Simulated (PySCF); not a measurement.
# Ways to converge the SCF of K⁻

Do solver options change the result for K⁻, or only the number of cycles?

Computed with PySCF 2.14.0. Level: each script names its method and basis.

1 further run of the same task is left out (it didn't finish).

### Step 1. The atom

K⁻: 1 atom, charge -1, spin multiplicity 1.

### Step 2. The base run

Input file input.py:

```python
from pyscf import gto, scf

mol = gto.M(
    atom='K 0 0 0',
    basis='crenbl',
    ecp={'K': 'crenbl'},
    charge=-1,
    spin=0,
    verbose=4,
)
mf = scf.RHF(mol)
mf.kernel()
mf.mulliken_pop()
mf.dip_moment()
print('orbital energies (hartree):', mf.mo_energy[..., max(0, mol.nelec[1]-3):mol.nelec[0]+3].round(4))
```

The run is started by

```sh
$ OMP_NUM_THREADS=1 python input.py
```

Its log is not repeated here.

Base result: E(SCF) = -27.908640 Eh, 7 cycles.

### Step 3. DIIS space 20

Variant 1 changes DIIS space: default → 20.

input.py: that of step 2 with these lines changed.

```diff
@@ -11,2 +11,3 @@
 mf = scf.RHF(mol)
+mf.diis_space = 20
 mf.kernel()
```

The run is started by

```sh
$ OMP_NUM_THREADS=1 python input.py
```

The program printed, cut to the lines that bear on the results:

```text
[lines on the frontier levels of each cycle are left out]
PySCF version 2.14.0

[INPUT] verbose = 4
[INPUT] num. atoms = 1
[INPUT] num. electrons = 10
[INPUT] charge = -1
[INPUT] spin (= nelec alpha-beta = 2S) = 0
[INPUT] symmetry False subgroup None
[INPUT] Mole.unit = angstrom
[INPUT] Symbol           X                Y                Z      unit          X                Y                Z       unit  Magmom
[INPUT]  1 K      0.000000000000   0.000000000000   0.000000000000 AA    0.000000000000   0.000000000000   0.000000000000 Bohr   0.0

nuclear repulsion = 0
number of shells = 9
number of NR pGTOs = 17
number of NR cGTOs = 17
basis = crenbl
ecp = {'K': 'crenbl'}

******** <class 'pyscf.scf.hf.RHF'> ********
method = RHF
initial guess = minao
damping factor = 0
level_shift factor = 0
DIIS = <class 'pyscf.scf.diis.CDIIS'>
diis_start_cycle = 1
diis_space = 20
diis_damp = 0
SCF conv_tol = 1e-09
SCF conv_tol_grad = None
SCF max_cycles = 50
direct_scf = True
direct_scf_tol = 1e-13
Set gradient conv threshold to 3.16228e-05
Initial guess from minao.
init E= 0.149030034672798
cycle= 1 E= -27.8602132854886  delta_E=  -28  |g|= 1.15  |ddm|= 3.42
cycle= 2 E= -27.9065219336363  delta_E= -0.0463  |g|= 0.0498  |ddm|=  1.3
cycle= 3 E= -27.9084055343622  delta_E= -0.00188  |g|= 0.013  |ddm|= 0.636
cycle= 4 E= -27.9085981574688  delta_E= -0.000193  |g|= 0.0034  |ddm|= 0.224
cycle= 5 E= -27.9086392455681  delta_E= -4.11e-05  |g|= 0.000671  |ddm|= 0.154
cycle= 6 E= -27.9086403269973  delta_E= -1.08e-06  |g|= 1.51e-05  |ddm|= 0.0285
cycle= 7 E= -27.9086403272255  delta_E= -2.28e-10  |g|= 2.37e-07  |ddm|= 0.000374
Extra cycle  E= -27.9086403272255  delta_E= -2.84e-14  |g|= 4.17e-08  |ddm|= 1.94e-06
converged SCF energy = -27.9086403272255
 ** Mulliken pop  **
pop of  0 K 3s           -0.29547
pop of  0 K 4s            1.16883
pop of  0 K 5s            1.11477
pop of  0 K 6s           -0.06280
pop of  0 K 7s            2.07467
pop of  0 K 3px          -0.01048
pop of  0 K 3py          -0.01048
pop of  0 K 3pz          -0.01048
pop of  0 K 4px           0.59067
pop of  0 K 4py           0.59067
pop of  0 K 4pz           0.59067
pop of  0 K 5px           0.84677
pop of  0 K 5py           0.84677
pop of  0 K 5pz           0.84677
pop of  0 K 6px           0.57304
pop of  0 K 6py           0.57304
pop of  0 K 6pz           0.57304
 ** Mulliken atomic charges  **
charge of    0K =     -1.00000

WARN: System has nonzero charge -1; the dipole moment is origin-dependent.
Location of origin: [0. 0. 0.]

Dipole moment(X, Y, Z, Debye):  0.00000,  0.00000, -0.00000
orbital energies (hartree): [-8.107e-01 -8.107e-01 -1.000e-04  1.933e-01  7.619e-01  7.619e-01]
```

It took 0.5 s on 1 thread of Arm Neoverse V2, shared host.

Result: E(SCF) = -27.908640 Eh (no change), 7 cycles.

### Step 4. DIIS space 2

Variant 2 changes DIIS space: default → 2.

input.py: that of step 2 with these lines changed.

```diff
@@ -11,2 +11,3 @@
 mf = scf.RHF(mol)
+mf.diis_space = 2
 mf.kernel()
```

The run is started by

```sh
$ OMP_NUM_THREADS=1 python input.py
```

The program printed, cut to the lines that bear on the results:

```text
[lines on the frontier levels of each cycle are left out]
[... 26 set-up lines left out, the same as in an earlier log ...]
diis_space = 2
[... 8 set-up lines left out, the same as in an earlier log ...]
init E= 0.149030034672798
cycle= 1 E= -27.8602132854886  delta_E=  -28  |g|= 1.15  |ddm|= 3.42
cycle= 2 E= -27.9065219336363  delta_E= -0.0463  |g|= 0.0498  |ddm|=  1.3
cycle= 3 E= -27.9084055343622  delta_E= -0.00188  |g|= 0.013  |ddm|= 0.636
cycle= 4 E= -27.9085952560416  delta_E= -0.00019  |g|= 0.0035  |ddm|= 0.217
cycle= 5 E= -27.9086355809304  delta_E= -4.03e-05  |g|= 0.00122  |ddm|= 0.127
cycle= 6 E= -27.9086403217326  delta_E= -4.74e-06  |g|= 0.000131  |ddm|= 0.06
cycle= 7 E= -27.9086403268465  delta_E= -5.11e-09  |g|= 2.2e-05  |ddm|= 0.00101
cycle= 8 E= -27.9086403271768  delta_E= -3.3e-10  |g|= 5.75e-06  |ddm|= 0.000268
Extra cycle  E= -27.9086403272185  delta_E= -4.17e-11  |g|= 1.71e-06  |ddm|= 0.000116
converged SCF energy = -27.9086403272185
 ** Mulliken pop  **
pop of  0 K 3s           -0.29547
pop of  0 K 4s            1.16883
pop of  0 K 5s            1.11477
pop of  0 K 6s           -0.06278
pop of  0 K 7s            2.07465
pop of  0 K 3px          -0.01048
pop of  0 K 3py          -0.01048
pop of  0 K 3pz          -0.01048
pop of  0 K 4px           0.59067
pop of  0 K 4py           0.59067
pop of  0 K 4pz           0.59067
pop of  0 K 5px           0.84677
pop of  0 K 5py           0.84677
pop of  0 K 5pz           0.84677
pop of  0 K 6px           0.57304
pop of  0 K 6py           0.57304
pop of  0 K 6pz           0.57304
 ** Mulliken atomic charges  **
charge of    0K =     -1.00000

WARN: System has nonzero charge -1; the dipole moment is origin-dependent.
Location of origin: [0. 0. 0.]

Dipole moment(X, Y, Z, Debye): -0.00000, -0.00000,  0.00000
orbital energies (hartree): [-8.107e-01 -8.107e-01 -1.000e-04  1.933e-01  7.619e-01  7.619e-01]
```

Wall time 0.5 s (1 thread of Arm Neoverse V2, shared host).

Outcome: E(SCF) = -27.908640 Eh (no change), 8 cycles.

### Step 5. Initial guess huckel

Variant 3 changes initial guess: minao → huckel.

input.py: that of step 2 with these lines changed.

```diff
@@ -11,2 +11,3 @@
 mf = scf.RHF(mol)
+mf.init_guess = 'huckel'
 mf.kernel()
```

The run is started by

```sh
$ OMP_NUM_THREADS=1 python input.py
```

The program printed:

```text
[... 21 set-up lines left out, the same as in an earlier log ...]
initial guess = huckel
[... 4 set-up lines left out, the same as in an earlier log ...]
diis_space = 8
[... 7 set-up lines left out, the same as in an earlier log ...]
Initial guess from on-the-fly Huckel, doi:10.1021/acs.jctc.8b01089.
Spherically averaged atomic HF for {'K'}
[... 1 set-up line left out, the same as in an earlier log ...]
******** <class 'pyscf.scf.atom_hf.AtomSphAverageRHF'> ********
method = AtomSphAverageRHF
[... 5 set-up lines left out, the same as in an earlier log ...]
diis_space = 8
[... 6 set-up lines left out, the same as in an earlier log ...]
atom = K
[... 2 set-up lines left out, the same as in an earlier log ...]
init E= 0.149030034672798
cycle= 1 E= -27.8350476868407  delta_E=  -28  |g|=    0  |ddm|= 3.37
cycle= 2 E= -27.8745386024135  delta_E= -0.0395  |g|=    0  |ddm|= 0.502
cycle= 3 E= -27.8752302684995  delta_E= -0.000692  |g|=    0  |ddm|= 0.119
cycle= 4 E= -27.8752496491716  delta_E= -1.94e-05  |g|=    0  |ddm|= 0.0203
cycle= 5 E= -27.8752501282094  delta_E= -4.79e-07  |g|=    0  |ddm|= 0.00771
cycle= 6 E= -27.8752501322476  delta_E= -4.04e-09  |g|=    0  |ddm|= 0.000818
cycle= 7 E= -27.8752501323122  delta_E= -6.46e-11  |g|=    0  |ddm|= 0.000109
Extra cycle  E= -27.8752501323126  delta_E= -3.73e-13  |g|=    0  |ddm|= 6.8e-06
Atomic HF for atom  K  converged. SCF energy = -27.8752501323126

init E= -27.9047696398799
  HOMO = 0.00792719564425237  LUMO = 0.198956966191403  gap/eV = 5.19818
cycle= 1 E= -27.908100668609  delta_E= -0.00333  |g|= 0.0134  |ddm|= 0.867
  HOMO = 0.00252055472914936  LUMO = 0.195556402117307  gap/eV = 5.25277
cycle= 2 E= -27.908560925494  delta_E= -0.00046  |g|= 0.00476  |ddm|= 0.372
  HOMO = 0.000386494970865625  LUMO = 0.193825061902003  gap/eV = 5.26373
cycle= 3 E= -27.9086369236793  delta_E= -7.6e-05  |g|= 0.00113  |ddm|= 0.197
  HOMO = -0.000141281986737907  LUMO = 0.193264696014384  gap/eV = 5.26284
cycle= 4 E= -27.9086403209319  delta_E= -3.4e-06  |g|= 8.66e-05  |ddm|= 0.0536
  HOMO = -9.54766298175702e-05  LUMO = 0.193273507513542  gap/eV = 5.26184
cycle= 5 E= -27.9086403272214  delta_E= -6.29e-09  |g|= 2.94e-06  |ddm|= 0.00219
  HOMO = -9.96774850869908e-05  LUMO = 0.193276974882023  gap/eV = 5.26205
cycle= 6 E= -27.9086403272255  delta_E= -4.1e-12  |g|= 1.08e-07  |ddm|= 4.43e-05
  HOMO = -9.92979956868645e-05  LUMO = 0.193276573711864  gap/eV = 5.26203
Extra cycle  E= -27.9086403272255  delta_E= -3.55e-15  |g|= 2.38e-08  |ddm|= 2.83e-07
converged SCF energy = -27.9086403272255
 ** Mulliken pop  **
pop of  0 K 3s           -0.29547
pop of  0 K 4s            1.16883
pop of  0 K 5s            1.11477
pop of  0 K 6s           -0.06280
pop of  0 K 7s            2.07467
pop of  0 K 3px          -0.01048
pop of  0 K 3py          -0.01048
pop of  0 K 3pz          -0.01048
pop of  0 K 4px           0.59067
pop of  0 K 4py           0.59067
pop of  0 K 4pz           0.59067
pop of  0 K 5px           0.84677
pop of  0 K 5py           0.84677
pop of  0 K 5pz           0.84677
pop of  0 K 6px           0.57304
pop of  0 K 6py           0.57304
pop of  0 K 6pz           0.57304
 ** Mulliken atomic charges  **
charge of    0K =     -1.00000

WARN: System has nonzero charge -1; the dipole moment is origin-dependent.
Location of origin: [0. 0. 0.]

Dipole moment(X, Y, Z, Debye):  0.00000,  0.00000, -0.00000
orbital energies (hartree): [-8.107e-01 -8.107e-01 -1.000e-04  1.933e-01  7.619e-01  7.619e-01]
```

Run time: 0.5 s. Hardware: 1 thread of Arm Neoverse V2, shared host.

This run: E(SCF) = -27.908640 Eh (no change), 6 cycles.

(Continued in part 2 of 2.)
